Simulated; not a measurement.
# CuO2: magnetic states, part 4 of 4

The task, for CuO2: test the held total moment.

DFT PBEsol, scalar-relativistic, plane waves, PAW. Earlier steps stand in the parts before.

### 11 Held total moment set to 4 μB

The input, input.yaml:

```yaml
crystal:
  lattice:
    - [1.412615, -5.210747, 0.0]
    - [1.412615, 5.210747, 0.0]
    - [0.0, 0.0, 4.343424]
  atoms:
    - { symbol: Cu, position: [0.832747, 0.167253, 0.25] }
    - { symbol: Cu, position: [0.167253, 0.832747, 0.75] }
    - { symbol: O, position: [0.448514, 0.551486, 0.25] }
    - { symbol: O, position: [0.551486, 0.448514, 0.75] }
    - { symbol: O, position: [0.21103, 0.78897, 0.25] }
    - { symbol: O, position: [0.78897, 0.21103, 0.75] }
basis:
  ecutwfc: 420
kpoints:
  mp_grid: { grid: [14, 14, 8] }
hamiltonian:
  xc: pbesol
scf:
  occupations: { method: gaussian, width: 0.1 }
  lower_state_search: "off"
output:
  forces: true
  stress: true
  eigenvalues: true
magnetization:
  spin_polarized: true
  initial_magnetization: 4.0
  spin_locking: { lock_magnetization: hard }
```

Launch:

```bash
> dft run input.yaml --threads 1 --pin off --max-ram 2560MiB --backend cpu --events-out ev --progress --plain --runs-dir out
```

Standard output:

```text
Warning: output.stress: scf.convergence.dr2_threshold = 1e-7 eV (the SCF's general default) is looser than the 6e-10 eV advised for a printed stress (1e-10 eV for each atom of the cell: 6). What an SCF threshold leaves in a stress goes as its square root, and in the free energy as the threshold itself, and one threshold admits the most on a small cell: of the crystals measured, under no hybrid functional and no lock of the moments, on runs that ended without the residual-converged pass, on stresses that held no estimate of that error, the worst erred by over 100 MPa in a component at 1e-7 eV an atom and by under 5 at 1e-10. Set scf.convergence.dr2_threshold to 6e-10 eV or tighter. The threshold is an SCF's pass mark: one that does not reach it within its budget of iterations ends unconverged, or closes short of it on a stop that the run arms, and scf.convergence.dr2_threshold's page says what that costs each kind of run
Warning: RAYON_NUM_THREADS=1 ignored (pool sized by the plan → 1); use --threads N
Engine: dft, x86_64-unknown-linux-gnu
Pseudopotentials: kind: paw
Pseudopotential: Cu, paw, valence charge 19, recommended cutoff 420 eV (normal), Cu.paw
Pseudopotential: O, paw, valence charge 6, recommended cutoff 420 eV (normal), O.paw
Functional definition: PBEsol
  exchange = pbesol_x
  correlation = pbesol_c
Crystal: 6 atoms, lattice volume = 63.942 Å³
Basis set: ecut = 420 eV, 1259 PW (Γ), exchange–correlation on 80×80×60 points (8 copies of the dense FFT grid, shifted against one another)
Bands: 40, of which v1, the nominal top of the filled ones, is band 31 counted from 1 (30 counted from 0)
Symmetry: 8 space group operations
Space group: Cmcm (ITA 63), of the structure as read, at distance tolerance 4.0e-5 Å
Magnetic group: BNS 63.457 (UNI 555), of the structure as read, at distance tolerance 4.0e-5 Å
k-points: 285 of 1568
Non-local potential: Cu, projectors of the file, l = 0: 3, l = 1: 2, l = 2: 3, l = 3: 1
Non-local potential: O, projectors of the file, l = 0: 2, l = 1: 2, l = 2: 1
PAW form: soft (Blöchl's): semilocal exchange-correlation on the pseudo side does not see the compensation charge
PAW frozen core: Cu, regenerated for the run's functional, and the local potential with it (the file was generated under x = pbe(κ = 0.804, μ = 0.2195149727645171), c = pbe(β = 0.06672455060314922))
PAW frozen core: O, regenerated for the run's functional, and the local potential with it (the file was generated under x = pbe(κ = 0.804, μ = 0.2195149727645171), c = pbe(β = 0.06672455060314922))
PAW one-centre angular grid: Cu, 590 points (default); XC on 64 Gauss nodes
PAW one-centre angular grid: O, 110 points (default); XC on 64 Gauss nodes
Initial density: superposition of atomic densities (chi_scale 0.1, normalization cell, long waves kept (reshape's long-wave potential 0.24 eV rms))
Starting moments: Σ|m| = 4 μB on 6 of 6 sites
Initial wavefunctions: pseudopotential atomic-orbital guess
Functional: x = pbesol(κ = 0.804, μ = 0.12345679012345678), c = pbesol(β = 0.046)
SCF iter   1: F=—  HF=-15410.405641 eV  |F-HF|=—  |Δ(HF+E_count)|=         —  Δρ=8.40e-2 (↑2.78e-2 ↓8.40e-2)  dr2=1.06e1  dr2_m=6.62e-1  M=4.000 μB ∫|m|=4.014 μB  β_m=0.30  ethr=3.10e-3  ⟨swp⟩=5.1  Hψ=80681  notcnv=0  defer=42
preconditioner: auto → Kerker (q_TF=auto, 2.714 Å⁻¹)  [metal: Δε(μ)=0.001 eV  Ē_g=15.399 eV  σ=0.100 eV  W_gap=0.01  n_scr=14 (ndim 8)  ℏωp=31.5 eV  f_vac=0.075  D(μ)=6.75/eV (n_scr^D=84)]
spin=Collinear: Kerker preconditioning applied to the charge; magnetization (m = ρ↑ − ρ↓) channel mixes plain (no charge-response kernel on spin).
SCF iter   2: F=—  HF=-15410.008637 eV  |F-HF|=—  |Δ(HF+E_count)|=   3.97e-1  Δρ=5.07e-2 (↑3.45e-2 ↓5.07e-2)  dr2=1.56e0  dr2_m=2.59e-1  M=4.000 μB ∫|m|=4.013 μB  β_m=0.29  ethr=3.10e-3  ⟨swp⟩=2.2  Hψ=37783  notcnv=0  defer=1981
SCF iter   3: F=—  HF=-15410.122816 eV  |F-HF|=—  |Δ(HF+E_count)|=   1.14e-1  Δρ=2.66e-2 (↑1.96e-2 ↓2.66e-2)  dr2=4.50e-1  dr2_m=1.67e-1  M=4.000 μB ∫|m|=4.021 μB  β_m=0.34  ethr=2.51e-3  ⟨swp⟩=2.0  Hψ=35259  notcnv=0  defer=1999
SCF iter   4: F=—  HF=-15410.394165 eV  |F-HF|=—  |Δ(HF+E_count)|=   2.71e-1  Δρ=3.14e-2 (↑1.49e-2 ↓3.14e-2)  dr2=8.11e-1  dr2_m=9.49e-2  M=4.000 μB ∫|m|=4.038 μB  β_m=0.31  ethr=7.26e-4  ⟨swp⟩=2.4  Hψ=33613  notcnv=0  defer=2024
SCF iter   5: F=—  HF=-15410.446708 eV  |F-HF|=—  |Δ(HF+E_count)|=   5.25e-2  Δρ=1.12e-2 (↑3.82e-3 ↓1.12e-2)  dr2=1.46e-1  dr2_m=1.23e-2  M=4.000 μB ∫|m|=4.062 μB  β_m=0.50  ethr=7.26e-4  ⟨swp⟩=2.0  Hψ=37860  notcnv=0  defer=2027
SCF iter   6: F=—  HF=-15410.421222 eV  |F-HF|=—  |Δ(HF+E_count)|=   2.55e-2  Δρ=2.63e-3 (↑1.84e-3 ↓2.63e-3)  dr2=2.14e-2  dr2_m=6.52e-4  M=4.000 μB ∫|m|=4.069 μB  β_m=0.66  ethr=2.36e-4  ⟨swp⟩=1.7  Hψ=21678  notcnv=0  defer=2026
SCF iter   7: F=—  HF=-15410.423502 eV  |F-HF|=—  |Δ(HF+E_count)|=   2.28e-3  Δρ=4.40e-3 (↑2.34e-3 ↓4.40e-3)  dr2=3.71e-2  dr2_m=1.09e-3  M=4.000 μB ∫|m|=4.072 μB  β_m=0.82  ethr=3.45e-5  ⟨swp⟩=2.6  Hψ=35087  notcnv=0  defer=2024
SCF iter   8: F=—  HF=-15410.420825 eV  |F-HF|=—  |Δ(HF+E_count)|=   2.68e-3  Δρ=1.21e-3 (↑1.21e-3 ↓7.10e-4)  dr2=3.31e-3  dr2_m=2.41e-4  M=4.000 μB ∫|m|=4.074 μB  β_m=0.87  ethr=3.45e-5  ⟨swp⟩=2.1  Hψ=31592  notcnv=0  defer=2021
SCF iter   9: F=—  HF=-15410.421003 eV  |F-HF|=—  |Δ(HF+E_count)|=   1.78e-4  Δρ=1.12e-3 (↑4.66e-4 ↓1.12e-3)  dr2=6.63e-4  dr2_m=2.46e-4  M=4.000 μB ∫|m|=4.074 μB  β_m=0.94  ethr=5.34e-6  ⟨swp⟩=1.1  Hψ=21737  notcnv=0  defer=2020
SCF iter  10: F=—  HF=-15410.421071 eV  |F-HF|=—  |Δ(HF+E_count)|=   6.77e-5  Δρ=2.07e-4 (↑8.56e-5 ↓2.07e-4)  dr2=3.59e-5  dr2_m=4.78e-6  M=4.000 μB ∫|m|=4.074 μB  β_m=0.97  ethr=1.07e-6  ⟨swp⟩=2.0  Hψ=27928  notcnv=0  defer=2020
SCF iter  11: F=—  HF=-15410.421072 eV  |F-HF|=—  |Δ(HF+E_count)|=   1.30e-6  Δρ=3.61e-5 (↑2.76e-5 ↓3.61e-5)  dr2=2.80e-6  dr2_m=1.15e-7  M=4.000 μB ∫|m|=4.073 μB  β_m=0.98  ethr=5.79e-8  ⟨swp⟩=2.6  Hψ=34225  notcnv=0  defer=2020
SCF iter  12: F=—  HF=-15410.421073 eV  |F-HF|=—  |Δ(HF+E_count)|=   1.07e-6  Δρ=6.27e-5 (↑2.35e-5 ↓6.27e-5)  dr2=3.26e-6  dr2_m=2.70e-7  M=4.000 μB ∫|m|=4.074 μB  β_m=0.98  ethr=4.52e-9  ⟨swp⟩=2.0  Hψ=30444  notcnv=0  defer=2020
SCF iter  13: F=—  HF=-15410.421073 eV  |F-HF|=—  |Δ(HF+E_count)|=   2.40e-8  Δρ=4.25e-5 (↑1.54e-5 ↓4.25e-5)  dr2=1.50e-6  dr2_m=1.17e-7  M=4.000 μB ∫|m|=4.074 μB  β_m=0.81  ethr=4.52e-9  ⟨swp⟩=2.0  Hψ=31066  notcnv=0  defer=2020
SCF iter  14: F=—  HF=-15410.421073 eV  |F-HF|=—  |Δ(HF+E_count)|=   1.50e-7  Δρ=1.15e-5 (↑3.96e-6 ↓1.15e-5)  dr2=1.03e-7  dr2_m=1.09e-8  M=4.000 μB ∫|m|=4.074 μB  β_m=0.90  ethr=2.42e-9  ⟨swp⟩=1.0  Hψ=20781  notcnv=0  defer=2020
SCF iter  15: F=-15410.421073 eV  HF=-15410.421073 eV  |F-HF|=3.60e-9  |Δ(HF+E_count)|=   2.79e-9  Δρ=2.10e-6 (↑1.15e-6 ↓2.10e-6)  dr2=4.59e-9  dr2_m=2.65e-10  M=4.000 μB ∫|m|=4.074 μB  ethr=1.61e-10  ⟨swp⟩=8.5  Hψ=77322  notcnv=0
SCF 1 converged in 15 iterations: F = -15410.421073 eV  dr2 = 4.59e-9
SCF converged after 15 iterations
Stability checked in part: among states of this total moment the steps that led to this state did not find it unstable. No probe was made; neither looks for a lower state of another moment (fixed_total_moment; see scf.lower_state_search)
Magnetization: 4.0000 μB (33.0000 up, 29.0000 down)
Absolute magnetization: 4.0754 μB (∫|ρ↑−ρ↓|, with the PAW one-centre terms)
Spin contamination: 0.0124 ħ² per cell (⟨S²⟩ above its minimum at these occupations)
Per-site moments (μB) at R_I (Å): [(0.5864221298728864, 0.7663001259711121), (0.5864221298728862, 0.7663001259711121), (0.7446041053210106, 0.7663001259711121), (0.7446041053210106, 0.7663001259711121), (0.5151150322608714, 0.7831532600912476), (0.5151150322608712, 0.7831532600912476)]
Free energy (F): -15410.421073 eV
Harris-Foulkes:  -15410.421073 eV  (|F-HF|=3.60e-9)
Internal energy: -15410.391032 eV  (E = F + TS)
E sigma→0 (E₀):  -15410.406053 eV
Entropy (-TS):   -0.030041 eV (-5.007 meV/atom)
Fermi energy:    7.287470 (↑ 7.691579, ↓ 6.883362) eV
--- Per-component energies (eV) ---
  E_band       = -1108.055289
  E_kinetic    = 1273.928514
  E_local      = -12235.345639  (includes V_loc(G=0)·N_el)
  E_nonlocal   = 954.655071
  E_hartree    = 5242.025097
  E_xc         = -463.346375
  E_vxc        = -596.553959  (∫ρ·V_xc dr)
  E_paw        = -3832.918528  (= ΣΔE_a)
  E_vpaw       = -988.791880  (= ΣTr[D̂ρ^β])
  E_aug_tail   = 0.009495  (compensation charges beyond the density's cutoff)
  E_ewald      = -6349.952223
  E_core_change = 0.553556  (= ΣΔE_core)
  E_smearing   = -0.030041  (= −TS)
  E_closure    = 0.000000  (closes the sum)
  Σ components = -15410.421073   (vs F -15410.421073, Δ=0.00e0)
--- Forces (eV/Å), atoms counted from 1 ---
  atom   1  Cu     0.00000000    -0.39029098    -0.00000000
  atom   2  Cu     0.00000000     0.39029098     0.00000000
  atom   3  O      0.00000000     0.25624695     0.00000000
  atom   4  O      0.00000000    -0.25624695    -0.00000000
  atom   5  O      0.00000000     0.04515541     0.00000000
  atom   6  O      0.00000000    -0.04515541    -0.00000000
  max |Σ_I F_I| component: 6.94e-18 eV/Å
--- Stress (GPa, compression-positive) ---
        1.755548       0.000000      -0.000000
        0.000000      -2.431259      -0.000000
       -0.000000      -0.000000      -7.833887
  P = ⅓ Tr σ = -2.8365 GPa (-28.365 kbar)
--- Band table (eV; the first three rows and the last of 570) ---
  k-point 0 ↑: bands = ["-106.1424", "-106.1420", "-63.8235", "-63.8222", "-63.6503", "-63.6478", "-63.3712", "-63.3672", "-12.2021", "-10.7487", "-10.6720", "-9.9731", "0.9498", "1.0295", "1.1116", "1.4401", "1.5445", "2.4382", "3.6621", "3.9025", "4.0623", "4.2680", "4.3794", "4.7328", "4.8640", "5.3600", "5.4595", "5.4786", "5.8023", "5.9324", "6.1970", "6.3335", "8.0570", "8.3002", "12.9999", "17.3468", "18.0136", "18.5490", "18.8318", "19.7641"]
  k-point 1 ↑: bands = ["-106.1424", "-106.1421", "-63.8235", "-63.8222", "-63.6502", "-63.6479", "-63.3711", "-63.3673", "-12.1516", "-10.8090", "-10.6449", "-9.9992", "0.8537", "1.0835", "1.1126", "1.4435", "1.5400", "2.5670", "3.5232", "3.8488", "4.0536", "4.2236", "4.4296", "4.7958", "4.8967", "5.0210", "5.3545", "5.5308", "5.7624", "6.2493", "6.2864", "6.4143", "8.0680", "8.2917", "13.2021", "17.2784", "17.5775", "18.6033", "19.0428", "19.8729"]
  k-point 2 ↑: bands = ["-106.1424", "-106.1421", "-63.8233", "-63.8224", "-63.6499", "-63.6482", "-63.3706", "-63.3678", "-12.0060", "-10.9788", "-10.5677", "-10.0734", "0.7473", "1.0048", "1.2667", "1.4531", "1.5277", "2.8618", "3.0446", "3.7612", "4.0346", "4.1406", "4.5337", "4.7812", "4.9311", "4.9779", "5.3328", "5.4411", "5.7312", "6.1115", "6.4930", "6.9107", "8.0982", "8.2670", "13.7620", "16.9742", "17.1437", "18.1085", "19.6655", "20.1408"]
  k-point 284 ↓: bands = ["-105.3541", "-105.3541", "-63.0352", "-63.0352", "-62.9399", "-62.9399", "-62.5732", "-62.5732", "-10.3851", "-10.3851", "-9.3007", "-9.3007", "2.1975", "2.1975", "2.2779", "2.2779", "2.6935", "2.6935", "3.9255", "3.9255", "4.5519", "4.5519", "5.2717", "5.2717", "5.7605", "5.7605", "5.8687", "5.8687", "7.5786", "7.5786", "8.1253", "8.1253", "9.2281", "9.2281", "16.9717", "16.9717", "17.1280", "17.1280", "22.0326", "22.0326"]
```

It took 89 s on 1 thread of Intel Xeon at 2.70GHz, shared host; peak memory 1.1 GiB.

Result: -2568.4010 eV/atom at zero smearing, pressure -2.84 GPa, largest force 0.390 eV/Å and no gap on the mesh. Site moments in spheres: Cu +0.59 (×2), O +0.74 (×2), O +0.52 (×2) μB; cell moment 4.00 μB.

### 12 Summary: the held total moment

The total moment of the cell is held at each value, at fixed atoms.

| held moment (μB/cell) | energy above the lowest (meV/atom) | pressure (GPa) |
| --- | --- | --- |
| 0.00 | 3.65 | -8.7 |
| 0.50 | 0.89 | -8.4 |
| 1.00 | 0.00 | -8.2 |
| 1.50 | 2.54 | -7.9 |
| 2.00 | 9.07 | -7.3 |
| 2.50 | 25.0 | -6.5 |
| 3.00 | 47.9 | -5.6 |
| 3.50 | 77.0 | -4.3 |
| 4.00 | 110 | -2.8 |

### 13 Results

This closing draws on all 4 parts.

| quantity | value |
| --- | --- |
| held moment of lowest energy | 1.00 μB/cell |

**Reading.** The energy is lowest at 1.00 μB per cell on this grid, 3.65 meV/atom under the state without net moment. The pressure climbs by 5.9 GPa from the first to the last point: a larger moment wants a larger cell. The listed cell is far from this method's equilibrium (-8.3 GPa, forces up to 0.54 eV/Å), so its values are not those of the relaxed crystal.
